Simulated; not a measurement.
**TiAu (Pmma): from the first guess to the electronic structure**

Task: find the zero-pressure cell of TiAu (Pmma) and describe its electrons.

Method: DFT r²SCAN, scalar-relativistic, plane waves, PAW (the target; the first runs use scalar-relativistic PBE).

2 further runs of the same task are left out: 1 for a known fault of the program, 1 that didn't finish. Runs told in other sessions of the task aren't counted.

**Experimental background.**

“Novel Itinerant Antiferromagnet TiAu”, 2014, arxiv:1409.0811 reports, for a bulk crystal of TiAu at 300 K: lattice constant a 4.6323 Å; lattice constant c 4.8855 Å.

The runs below are set against these values where they give the same quantity.

**1. The structure to begin with**

The structure is orthorhombic, space group Pmma (No. 51). Conventional cell: a = 4.615 Å, b = 2.955 Å, c = 4.948 Å, α = 90.00°, β = 90.00°, γ = 90.00°. Au (site symmetry mm2) is surrounded by 8 Ti at 2.83 to 2.90 Å and 4 Au at 2.89 to 2.96 Å. Ti (site symmetry mm2) is surrounded by 8 Au at 2.83 to 2.90 Å and 4 Ti at 2.91 to 2.96 Å.

As a file:

```
CELL_PARAMETERS angstrom
4.61507 0.00000 0.00000
0.00000 2.95519 0.00000
0.00000 0.00000 4.94751
ATOMIC_POSITIONS crystal
Au 0.25000 0.50000 0.32411
Au 0.75000 0.50000 0.67589
Ti 0.25000 0.00000 0.82019
Ti 0.75000 0.00000 0.17981
```

**2. Relaxing cell and atoms (PBE, 4×6×4 mesh)**

The input, input.yaml:

```yaml
crystal:
  lattice:
    - [4.61507137, 0.0, 0.0]
    - [0.0, 2.9551944, 0.0]
    - [0.0, 0.0, 4.947513]
  atoms:
    - { symbol: Au, position: [0.25, 0.5, 0.32411048] }
    - { symbol: Au, position: [0.75, 0.5, 0.67588952] }
    - { symbol: Ti, position: [0.25, 0.0, 0.82019051] }
    - { symbol: Ti, position: [0.75, 0.0, 0.17980949] }
basis:
  ecutwfc: 420
  ecutrho_ratio: 4
kpoints:
  mp_grid: { grid: [4, 6, 4] }
hamiltonian:
  xc: pbe
scf:
  occupations: { method: gaussian, width: 0.05 }
output:
  forces: true
  stress: true
  eigenvalues: true
relax:
  f_tol: 0.03
  max_steps: 60
  cell: { stress_tol: 0.3 }
```

Launch:

```sh
dft run input.yaml --threads 4 --pin off --max-ram 7168MiB --backend cpu --events-out ev --progress --plain --runs-dir out
```

The program printed, shortened:

```text
Warning: RAYON_NUM_THREADS=4 ignored (pool sized by the plan → 4); use --threads N
[...]
Pseudopotentials: kind: paw
Pseudopotential: Au, paw, valence charge 19, recommended cutoff 420 eV (normal), Au.paw
Pseudopotential: Ti, paw, valence charge 12, recommended cutoff 420 eV (normal), Ti.paw
Functional definition: PBE
[...]
Crystal: 4 atoms, lattice volume = 67.476 Å³
Basis set: ecut = 420 eV, 1311 PW (Γ), exchange–correlation on 64×40×72 points (8 copies of the dense FFT grid, shifted against one another)
Bands: 38, of which v1, the nominal top of the filled ones, is band 31 counted from 1 (30 counted from 0)
Symmetry: 8 space group operations
Space group: Pmma (ITA 51), of the structure as read, at distance tolerance 4.1e-5 Å
[...]
        0.083031       0.000000       0.000000
        0.000000       0.017316       0.000000
        0.000000       0.000000       0.016257
  P = ⅓ Tr σ = 0.0389 GPa (0.389 kbar)
--- Band table (eV; the first three rows and the last of 36) ---
[...]
--- Relaxed structure (5 steps of the walk, 5 accepted, 1 SCFs on fresh bases) ---
  F+E_penalty+E_count = -31299.53673357 eV   max|allowed force component| = 3.231e-3 eV/Å   (the final SCF, on the basis selected at the relaxed cell)
  cell:  # Å, volume = 67.8134 Å³
    - [4.695255227620774, 0.0, 0.0]
    - [0.0, 2.915625368622796, 0.0]
    - [0.0, 0.0, 4.95364500295423]
  atoms:
    - { symbol: Au, position: [0.25, 0.5, 0.31574869520754784] }
    - { symbol: Au, position: [0.75, 0.5, 0.6842513047924522] }
    - { symbol: Ti, position: [0.25, 0.0, 0.8097512107704349] }
    - { symbol: Ti, position: [0.75, 0.0, 0.1902487892295652] }
```

Run time: 7.4 s. Hardware: 4 threads of Arm Neoverse V2, shared host; peak memory 0.42 GiB.

The steps of the relaxation:

```
step  energy from step 1 (meV/atom)  largest force component (eV/Å)  pressure (GPa)  volume (Å³/atom)
   1                            0.0                           0.287            0.53            16.869
   2                           -3.8                           0.208           -0.20            17.034
   3                           -8.2                           0.041           -0.07            16.973
   4                           -8.2                           0.016           -0.13            16.972
   5                           -8.4                           0.003            0.04            16.953
   6                           -8.4                           0.003            0.04            16.953
```

Step 1 is the start. Step 6 repeats the geometry before it on a plane-wave basis chosen anew for the final cell, which leaves the energy as it was.

In short: volume 16.953 Å³/atom, pressure 0.04 GPa, no gap.

**3. First run at r²SCAN**

The input, input.yaml:

```yaml
crystal:
  lattice:
    - [4.6952552276, 0.0, 0.0]
    - [0.0, 2.9156253686, 0.0]
    - [0.0, 0.0, 4.953645003]
  atoms:
    - { symbol: Au, position: [0.25, 0.5, 0.3157486952] }
    - { symbol: Au, position: [0.75, 0.5, 0.6842513048] }
    - { symbol: Ti, position: [0.25, 0.0, 0.8097512108] }
    - { symbol: Ti, position: [0.75, 0.0, 0.1902487892] }
basis:
  ecutwfc: 500
  ecutrho_ratio: 4
kpoints:
  mp_grid: { grid: [8, 12, 8] }
hamiltonian:
  xc: r2scan
scf:
  occupations: { method: gaussian, width: 0.05 }
output:
  forces: true
  stress: true
  eigenvalues: true
relax:
  f_tol: 0.02
  max_steps: 40
  cell: { stress_tol: 0.2, fix: [volume] }
```

Launch:

```sh
dft run input.yaml --threads 4 --pin off --max-ram 7168MiB --backend cpu --events-out ev --progress --plain --runs-dir out
```

The program printed:

```text
Warning: RAYON_NUM_THREADS=4 ignored (pool sized by the plan → 4); use --threads N
Engine: dft, aarch64-unknown-linux-gnu
[... 1 set-up line as earlier in the session ...]
Pseudopotential: Au, paw, valence charge 19, recommended cutoff 500 eV (meta_gga), Au.paw
Pseudopotential: Ti, paw, valence charge 12, recommended cutoff 500 eV (meta_gga), Ti.paw
Functional definition: r2SCAN
  parameter k0 = 0.174
  parameter k1 = 0.065
  parameter a1 = 4.9479
  exchange = r2scan_x(k0 = k0, k1 = k1, a1 = a1)
  correlation = r2scan_c
Crystal: 4 atoms, lattice volume = 67.813 Å³
Basis set: ecut = 500 eV, 1725 PW (Γ), exchange–correlation on 144×96×160 points (64 copies of the dense FFT grid, shifted against one another)
Bands: 38, of which v1, the nominal top of the filled ones, is band 31 counted from 1 (30 counted from 0)
[... 2 set-up lines as earlier in the session ...]
k-points: 175 of 768
Non-local potential: Au, projectors of the file, l = 0: 3, l = 1: 2, l = 2: 2, l = 3: 1
Non-local potential: Ti, projectors of the file, l = 0: 3, l = 1: 2, l = 2: 3, l = 3: 1
PAW form: soft (Blöchl's): semilocal exchange-correlation on the pseudo side does not see the compensation charge
PAW frozen core: Au, regenerated for the run's functional (the file was generated under x = pbe(κ = 0.804, μ = 0.2195149727645171), c = pbe(β = 0.06672455060314922))
PAW frozen core: Ti, regenerated for the run's functional (the file was generated under x = pbe(κ = 0.804, μ = 0.2195149727645171), c = pbe(β = 0.06672455060314922))
PAW one-centre angular grid: Au, 590 points (default); XC on 160 Gauss nodes
PAW one-centre angular grid: Ti, 590 points (default); XC on 160 Gauss nodes
Initial density: superposition of atomic densities (neutral atoms: chi_scale 0, normalization atom), corrected by the library's trained network
Initial wavefunctions: pseudopotential atomic-orbital guess
Functional: x = r2scan, c = r2scan; τ floored in thin density (d = 2e-4 eV/Å³)
SCF iter   1: F=—  HF=-31337.339982 eV  |F-HF|=—  |Δ(HF+E_count)|=         —  Δρ=2.28e-2  dr2=5.84e-1  dr2_τ=6.07e-2  ethr=1.77e-3  ⟨swp⟩=3.8  Hψ=20244  notcnv=0
preconditioner: auto → Kerker (q_TF=auto, 2.688 Å⁻¹)  [metal: Δε(μ)=0.007 eV  Ē_g=6.264 eV  σ=0.050 eV  W_gap=0.08  n_scr=22 (ndim 8)  ℏωp=24.7 eV  f_vac=0.000  D(μ)=6.86/eV (n_scr^D=86)]
SCF iter   2: F=—  HF=-31337.317441 eV  |F-HF|=—  |Δ(HF+E_count)|=   2.25e-2  Δρ=5.60e-3  dr2=1.87e-2  dr2_τ=1.33e-2  ethr=9.41e-4  ⟨swp⟩=2.2  Hψ=9693  notcnv=0  defer=279
SCF iter   3: F=—  HF=-31337.325122 eV  |F-HF|=—  |Δ(HF+E_count)|=   7.68e-3  Δρ=3.49e-3  dr2=8.47e-3  dr2_τ=5.17e-4  ethr=3.01e-5  ⟨swp⟩=2.1  Hψ=7329  notcnv=0  defer=279
SCF iter   4: F=—  HF=-31337.327676 eV  |F-HF|=—  |Δ(HF+E_count)|=   2.55e-3  Δρ=6.32e-4  dr2=4.20e-4  dr2_τ=2.06e-5  ethr=1.37e-5  ⟨swp⟩=2.8  Hψ=12046  notcnv=0  defer=279
SCF iter   5: F=—  HF=-31337.327792 eV  |F-HF|=—  |Δ(HF+E_count)|=   1.16e-4  Δρ=2.79e-4  dr2=1.00e-4  dr2_τ=4.70e-6  ethr=6.78e-7  ⟨swp⟩=2.2  Hψ=9170  notcnv=0  defer=279
SCF iter   6: F=—  HF=-31337.327798 eV  |F-HF|=—  |Δ(HF+E_count)|=   5.70e-6  Δρ=6.73e-5  dr2=3.94e-6  dr2_τ=1.81e-7  ethr=1.62e-7  ⟨swp⟩=2.0  Hψ=8551  notcnv=0  defer=279
SCF iter   7: F=—  HF=-31337.327794 eV  |F-HF|=—  |Δ(HF+E_count)|=   4.23e-6  Δρ=3.23e-5  dr2=1.16e-6  dr2_τ=3.84e-8  ethr=6.35e-9  ⟨swp⟩=2.0  Hψ=9453  notcnv=0  defer=278
SCF iter   8: F=-31337.327794 eV  HF=-31337.327794 eV  |F-HF|=7.09e-9  |Δ(HF+E_count)|=   4.29e-9  Δρ=6.71e-6  dr2=3.88e-8  dr2_τ=2.66e-9  ethr=1.61e-10  ⟨swp⟩=7.8  Hψ=29652  notcnv=0
SCF 1 converged in 8 iterations: F = -31337.327794 eV  dr2 = 3.88e-8
relax step   1: F+E_penalty+E_count = -31337.32779380 eV  Δ(F+E_penalty+E_count) = +0.000e0 eV  max|allowed force component| = 1.215e-1 eV/Å  Δτ_max = 0.0000 Å  P = -3.012 GPa  Ω = 67.813 Å³  fix = [volume]  reactions: volume -3.012 GPa  (8 SCF iters, dr2 threshold 1.00e-7 eV, accepted)
Basis set: ecut = 500 eV, 1721 PW (Γ), exchange–correlation on 144×96×160 points (64 copies of the dense FFT grid, shifted against one another)
Initial density: handed on by an earlier stage of this run
Initial wavefunctions: those handed on with the density
iter 1 solved again at ethr=1.20e-4 eV; its pass at ethr=3.10e-3 eV (dr2=7.45e-2 eV) is discarded
SCF iter   1: F=—  HF=-31337.247338 eV  |F-HF|=—  |Δ(HF+E_count)|=         —  Δρ=6.87e-3  dr2=7.50e-2  dr2_τ=2.04e-1  ethr=1.20e-4  ⟨swp⟩=1.0  Hψ=27119  notcnv=0
preconditioner: auto → Kerker (q_TF=auto, 2.688 Å⁻¹)  [metal: Δε(μ)=0.006 eV  Ē_g=5.947 eV  σ=0.050 eV  W_gap=0.07  n_scr=22 (ndim 8)  ℏωp=24.7 eV  f_vac=0.000  D(μ)=5.61/eV (n_scr^D=68)]
SCF iter   2: F=—  HF=-31337.333365 eV  |F-HF|=—  |Δ(HF+E_count)|=   8.60e-2  Δρ=3.42e-3  dr2=2.47e-2  dr2_τ=4.38e-4  ethr=1.20e-4  ⟨swp⟩=2.1  Hψ=11610  notcnv=0
SCF iter   3: F=—  HF=-31337.329770 eV  |F-HF|=—  |Δ(HF+E_count)|=   3.59e-3  Δρ=1.46e-3  dr2=4.26e-3  dr2_τ=2.62e-4  ethr=3.98e-5  ⟨swp⟩=2.0  Hψ=10366  notcnv=0
SCF iter   4: F=—  HF=-31337.329114 eV  |F-HF|=—  |Δ(HF+E_count)|=   6.56e-4  Δρ=6.66e-4  dr2=3.96e-4  dr2_τ=1.70e-5  ethr=6.88e-6  ⟨swp⟩=2.0  Hψ=9080  notcnv=0
SCF iter   5: F=—  HF=-31337.329085 eV  |F-HF|=—  |Δ(HF+E_count)|=   2.92e-5  Δρ=3.40e-4  dr2=1.23e-4  dr2_τ=1.10e-5  ethr=6.38e-7  ⟨swp⟩=2.7  Hψ=10788  notcnv=0
SCF iter   6: F=—  HF=-31337.329083 eV  |F-HF|=—  |Δ(HF+E_count)|=   2.28e-6  Δρ=9.77e-5  dr2=6.98e-6  dr2_τ=7.14e-7  ethr=1.98e-7  ⟨swp⟩=2.7  Hψ=9765  notcnv=0
SCF iter   7: F=—  HF=-31337.329087 eV  |F-HF|=—  |Δ(HF+E_count)|=   4.23e-6  Δρ=3.16e-5  dr2=7.26e-7  dr2_τ=2.29e-8  ethr=1.13e-8  ⟨swp⟩=2.0  Hψ=9444  notcnv=0
SCF iter   8: F=-31337.329088 eV  HF=-31337.329088 eV  |F-HF|=4.02e-8  |Δ(HF+E_count)|=   6.60e-7  Δρ=8.44e-6  dr2=4.20e-8  dr2_τ=2.99e-9  ethr=6.45e-10  ⟨swp⟩=5.2  Hψ=25007  notcnv=0
SCF 2 converged in 8 iterations: F = -31337.329088 eV  dr2 = 4.20e-8
relax step   2: F+E_penalty+E_count = -31337.32908780 eV  Δ(F+E_penalty+E_count) = -1.294e-3 eV  max|allowed force component| = 1.041e-1 eV/Å  Δτ_max = 0.0366 Å  P = -2.627 GPa  Ω = 67.813 Å³  energy of the carried Pulay correction = +1.477e-17 eV  fix = [volume]  reactions: volume -2.627 GPa  (8 SCF iters, dr2 threshold 4.00e-7 eV, accepted)
iter 1 solved again at ethr=2.29e-5 eV; its pass at ethr=3.10e-3 eV (dr2=1.42e-2 eV) is discarded
SCF iter   1: F=—  HF=-31337.314751 eV  |F-HF|=—  |Δ(HF+E_count)|=         —  Δρ=2.77e-3  dr2=1.40e-2  dr2_τ=3.92e-2  ethr=2.29e-5  ⟨swp⟩=1.2  Hψ=22131  notcnv=0
preconditioner: auto → Kerker (q_TF=auto, 2.688 Å⁻¹)  [metal: Δε(μ)=0.002 eV  Ē_g=5.898 eV  σ=0.050 eV  W_gap=0.02  n_scr=22 (ndim 8)  ℏωp=24.7 eV  f_vac=0.000  D(μ)=6.73/eV (n_scr^D=78)]
SCF iter   2: F=—  HF=-31337.331575 eV  |F-HF|=—  |Δ(HF+E_count)|=   1.68e-2  Δρ=1.46e-3  dr2=4.63e-3  dr2_τ=8.08e-5  ethr=2.25e-5  ⟨swp⟩=2.1  Hψ=11115  notcnv=0
SCF iter   3: F=—  HF=-31337.330870 eV  |F-HF|=—  |Δ(HF+E_count)|=   7.04e-4  Δρ=6.54e-4  dr2=8.40e-4  dr2_τ=5.72e-5  ethr=7.46e-6  ⟨swp⟩=2.0  Hψ=9179  notcnv=0
SCF iter   4: F=—  HF=-31337.330742 eV  |F-HF|=—  |Δ(HF+E_count)|=   1.28e-4  Δρ=2.96e-4  dr2=7.39e-5  dr2_τ=2.96e-6  ethr=1.36e-6  ⟨swp⟩=2.0  Hψ=9007  notcnv=0
SCF iter   5: F=—  HF=-31337.330734 eV  |F-HF|=—  |Δ(HF+E_count)|=   8.24e-6  Δρ=1.44e-4  dr2=2.32e-5  dr2_τ=2.15e-6  ethr=1.19e-7  ⟨swp⟩=2.4  Hψ=9766  notcnv=0
SCF iter   6: F=—  HF=-31337.330734 eV  |F-HF|=—  |Δ(HF+E_count)|=   7.23e-7  Δρ=4.21e-5  dr2=1.27e-6  dr2_τ=1.56e-7  ethr=3.74e-8  ⟨swp⟩=2.6  Hψ=9512  notcnv=0
SCF iter   7: F=-31337.330734 eV  HF=-31337.330734 eV  |F-HF|=9.91e-8  |Δ(HF+E_count)|=   8.26e-7  Δρ=1.47e-5  dr2=1.46e-7  dr2_τ=3.86e-9  ethr=6.45e-10  ⟨swp⟩=5.3  Hψ=24962  notcnv=0
SCF 3 converged in 7 iterations: F = -31337.330734 eV  dr2 = 1.46e-7
relax step   3: F+E_penalty+E_count = -31337.33073445 eV  Δ(F+E_penalty+E_count) = -1.647e-3 eV  max|allowed force component| = 4.815e-3 eV/Å  Δτ_max = 0.0163 Å  P = -2.818 GPa  Ω = 67.813 Å³  fix = [volume]  reactions: volume -2.818 GPa  (7 SCF iters, dr2 threshold 4.00e-7 eV, accepted)
Initial wavefunctions: pseudopotential atomic-orbital guess (no wavefunctions were taken with the density)
iter 1 solved again at ethr=1.75e-8 eV; its pass at ethr=3.10e-3 eV (dr2=1.09e-5 eV) is discarded
SCF iter   1: F=—  HF=-31337.330330 eV  |F-HF|=—  |Δ(HF+E_count)|=         —  Δρ=3.07e-4  dr2=1.39e-6  dr2_τ=1.50e-7  ethr=1.75e-8  ⟨swp⟩=4.2  Hψ=40422  notcnv=0
preconditioner: auto → Kerker (q_TF=auto, 2.688 Å⁻¹)  [metal: Δε(μ)=0.001 eV  Ē_g=5.911 eV  σ=0.050 eV  W_gap=0.01  n_scr=22 (ndim 8)  ℏωp=24.7 eV  f_vac=0.000  D(μ)=6.57/eV (n_scr^D=74)]
SCF iter   2: F=—  HF=-31337.330616 eV  |F-HF|=—  |Δ(HF+E_count)|=   2.86e-4  Δρ=1.56e-4  dr2=4.12e-7  dr2_τ=5.83e-6  ethr=2.24e-9  ⟨swp⟩=2.0  Hψ=9324  notcnv=0
SCF iter   3: F=—  HF=-31337.330746 eV  |F-HF|=—  |Δ(HF+E_count)|=   1.30e-4  Δρ=1.10e-5  dr2=5.58e-8  dr2_τ=1.98e-8  ethr=6.65e-10  ⟨swp⟩=2.0  Hψ=11663  notcnv=0
SCF iter   4: F=—  HF=-31337.330746 eV  |F-HF|=—  |Δ(HF+E_count)|=   2.44e-7  Δρ=4.30e-6  dr2=1.33e-8  dr2_τ=9.92e-10  ethr=9.00e-11  ⟨swp⟩=2.0  Hψ=9303  notcnv=0
SCF iter   5: F=—  HF=-31337.330746 eV  |F-HF|=—  |Δ(HF+E_count)|=   2.50e-8  Δρ=1.76e-6  dr2=2.14e-9  dr2_τ=1.83e-10  ethr=2.15e-11  ⟨swp⟩=2.0  Hψ=9310  notcnv=0
SCF iter   6: F=-31337.330746 eV  HF=-31337.330746 eV  |F-HF|=2.80e-10  |Δ(HF+E_count)|=   2.77e-9  Δρ=5.52e-7  dr2=2.95e-10  dr2_τ=2.75e-11  ethr=1.03e-12  ⟨swp⟩=4.4  Hψ=21185  notcnv=0
SCF 4 converged in 6 iterations: F = -31337.330746 eV  dr2 = 2.95e-10
relax step   4: F+E_penalty+E_count = -31337.33074645 eV  Δ(F+E_penalty+E_count) = -1.201e-5 eV  max|allowed force component| = 4.646e-3 eV/Å  Δτ_max = 0.0000 Å  P = -2.818 GPa  Ω = 67.813 Å³  fix = [volume]  reactions: volume -2.818 GPa  stress off target by 1.13e-1 GPa on what of the cell is left free  SCF on the basis re-selected at this cell (its energy is not comparable with the rows above)  (6 SCF iters)
basis re-selected at this cell: Δ(F+E_penalty+E_count) = -1.201e-5 eV, ΔP = -0.000 GPa vs the last step (what re-selecting the basis moved, of the pressure what is left beyond the Pulay correction that the steps carried, after the strain that the cell walked since its last selection, with what the two solves' SCF thresholds leave and, on support functions, any second-order correction that the steps lacked; it is no measure of the basis error at this ecutwfc). This SCF's stress stands 1.13e-1 GPa from its target on what of the cell is left free (relax.cell.stress_tol is 2.00e-1 GPa) and its largest allowed force component is 4.65e-3 eV/Å (relax.f_tol is 2.00e-2 eV/Å): within both
SCF converged after 6 iterations
Free energy (F): -31337.330746 eV
Harris-Foulkes:  -31337.330746 eV  (|F-HF|=2.80e-10)
Internal energy: -31337.322526 eV  (E = F + TS)
E sigma→0 (E₀):  -31337.326636 eV
Entropy (-TS):   -0.008220 eV (-2.055 meV/atom)
Fermi energy:    17.607674 eV
--- Per-component energies (eV) ---
  E_band       = -847.274960
  E_kinetic    = 1751.244806
  E_local      = -5329.289652  (includes V_loc(G=0)·N_el)
  E_nonlocal   = 158.663386
  E_hartree    = 2249.232217
  E_xc         = -624.567356
  E_vxc        = -884.462483  (∫ρ·V_xc dr)
  E_paw        = -21570.588071  (= ΣΔE_a)
  E_vpaw       = -1103.346875  (= ΣTr[D̂ρ^β])
  E_aug_tail   = 0.001697  (compensation charges beyond the density's cutoff)
  E_vtau       = 61.449534  (kinetic-family band-sum trace: ∫τ·v_τ [+ j·A + Jᵃ·Aᵃ] dr)
  E_ewald      = -7971.159991
  E_core_change = -0.859562  (= ΣΔE_core)
  E_smearing   = -0.008220  (= −TS)
  E_closure    = 0.000000  (closes the sum)
  Σ components = -31337.330746   (vs F -31337.330746, Δ=0.00e0)
--- Forces (eV/Å), atoms counted from 1 ---
  atom   1  Au     0.00000000     0.00000000     0.00017793
  atom   2  Au     0.00000000     0.00000000    -0.00017793
  atom   3  Ti     0.00000000     0.00000000     0.00464612
  atom   4  Ti     0.00000000     0.00000000    -0.00464612
  max |Σ_I F_I| component: 0.00e0 eV/Å
--- Stress (GPa, compression-positive) ---
       -2.728458       0.000000       0.000000
        0.000000      -2.930550       0.000000
        0.000000       0.000000      -2.794717
  P = ⅓ Tr σ = -2.8179 GPa (-28.179 kbar)
--- Band table (eV; the first three rows and the last of 175) ---
  k-point 0: bands = ["-90.9935", "-90.9909", "-42.1493", "-42.1264", "-41.8366", "-41.8203", "-41.7893", "-41.7864", "-41.7111", "-41.7044", "-17.4632", "-17.4441", "-17.3730", "-17.3072", "-17.0000", "-16.9800", "8.3149", "10.5096", "10.7480", "10.9263", "11.0415", "12.6712", "12.8157", "12.9424", "13.3674", "13.4029", "13.4969", "14.3767", "16.1584", "16.8222", "17.2340", "17.4266", "17.7802", "19.2696", "19.8116", "19.8333", "20.0141", "20.1425"]
  k-point 1: bands = ["-90.9935", "-90.9909", "-42.1525", "-42.1270", "-41.8365", "-41.8190", "-41.7866", "-41.7866", "-41.7110", "-41.7044", "-17.4626", "-17.4433", "-17.3757", "-17.3081", "-17.0000", "-16.9801", "8.4268", "10.5148", "10.7829", "10.9669", "11.0953", "12.6423", "12.8281", "12.9762", "13.2876", "13.3809", "13.4835", "14.1086", "16.1518", "16.8298", "17.1970", "17.4002", "17.7478", "19.4878", "19.7054", "19.7378", "19.8175", "19.9207"]
  k-point 2: bands = ["-90.9935", "-90.9909", "-42.1595", "-42.1290", "-41.8362", "-41.8158", "-41.7869", "-41.7803", "-41.7110", "-41.7045", "-17.4607", "-17.4413", "-17.3824", "-17.3102", "-17.0001", "-16.9805", "8.7418", "10.4929", "10.8740", "11.0918", "11.2473", "12.5215", "12.8605", "12.9967", "13.0638", "13.4101", "13.4489", "13.5224", "16.1475", "16.8591", "17.1107", "17.3242", "17.6687", "18.9920", "19.5555", "19.7095", "19.7840", "20.0692"]
  k-point 174: bands = ["-90.9882", "-90.9882", "-42.0950", "-42.0950", "-41.8229", "-41.8229", "-41.8211", "-41.8211", "-41.7759", "-41.7759", "-17.4262", "-17.4262", "-17.3508", "-17.3508", "-17.2899", "-17.2899", "10.6350", "10.6350", "11.1356", "11.1356", "11.8126", "11.8126", "12.0972", "12.0972", "13.8853", "13.8853", "16.3240", "16.3240", "17.5352", "17.5352", "17.5915", "17.5915", "18.4595", "18.4595", "19.6001", "19.6001", "19.7210", "19.7210"]
--- Relaxed structure (3 steps of the walk, 3 accepted, 1 SCFs on fresh bases) ---
  F+E_penalty+E_count = -31337.33074645 eV   max|allowed force component| = 4.646e-3 eV/Å   (the final SCF, on the basis selected at the relaxed cell)
  cell:  # Å, volume = 67.8134 Å³
    - [4.713212164531499, 0.0, 0.0]
    - [0.0, 2.906010629278589, 0.0]
    - [0.0, 0.0, 4.951099075698816]
  atoms:
    - { symbol: Au, position: [0.25, 0.5, 0.3144374963622909] }
    - { symbol: Au, position: [0.75, 0.5, 0.6855625036377092] }
    - { symbol: Ti, position: [0.25, 0.0, 0.8056400750080475] }
    - { symbol: Ti, position: [0.75, 0.0, 0.19435992499195262] }
```

Run time: 53 s. Hardware: 4 threads of Arm Neoverse V2, shared host; peak memory 0.84 GiB.

Relaxation path:

```
step  energy from step 1 (meV/atom)  largest force component (eV/Å)  pressure (GPa)  volume (Å³/atom)
   1                            0.0                           0.121           -3.01            16.953
   2                           -0.3                           0.104           -2.63            16.953
   3                           -0.7                           0.005           -2.82            16.953
   4                           -0.7                           0.005           -2.82            16.953
```

Step 1 is the start. Step 4 repeats the geometry before it on a plane-wave basis chosen anew for the final cell, which leaves the energy as it was.

Read off: volume 16.953 Å³/atom, pressure -2.82 GPa, metallic.

(Continued in part 2 of 2.)
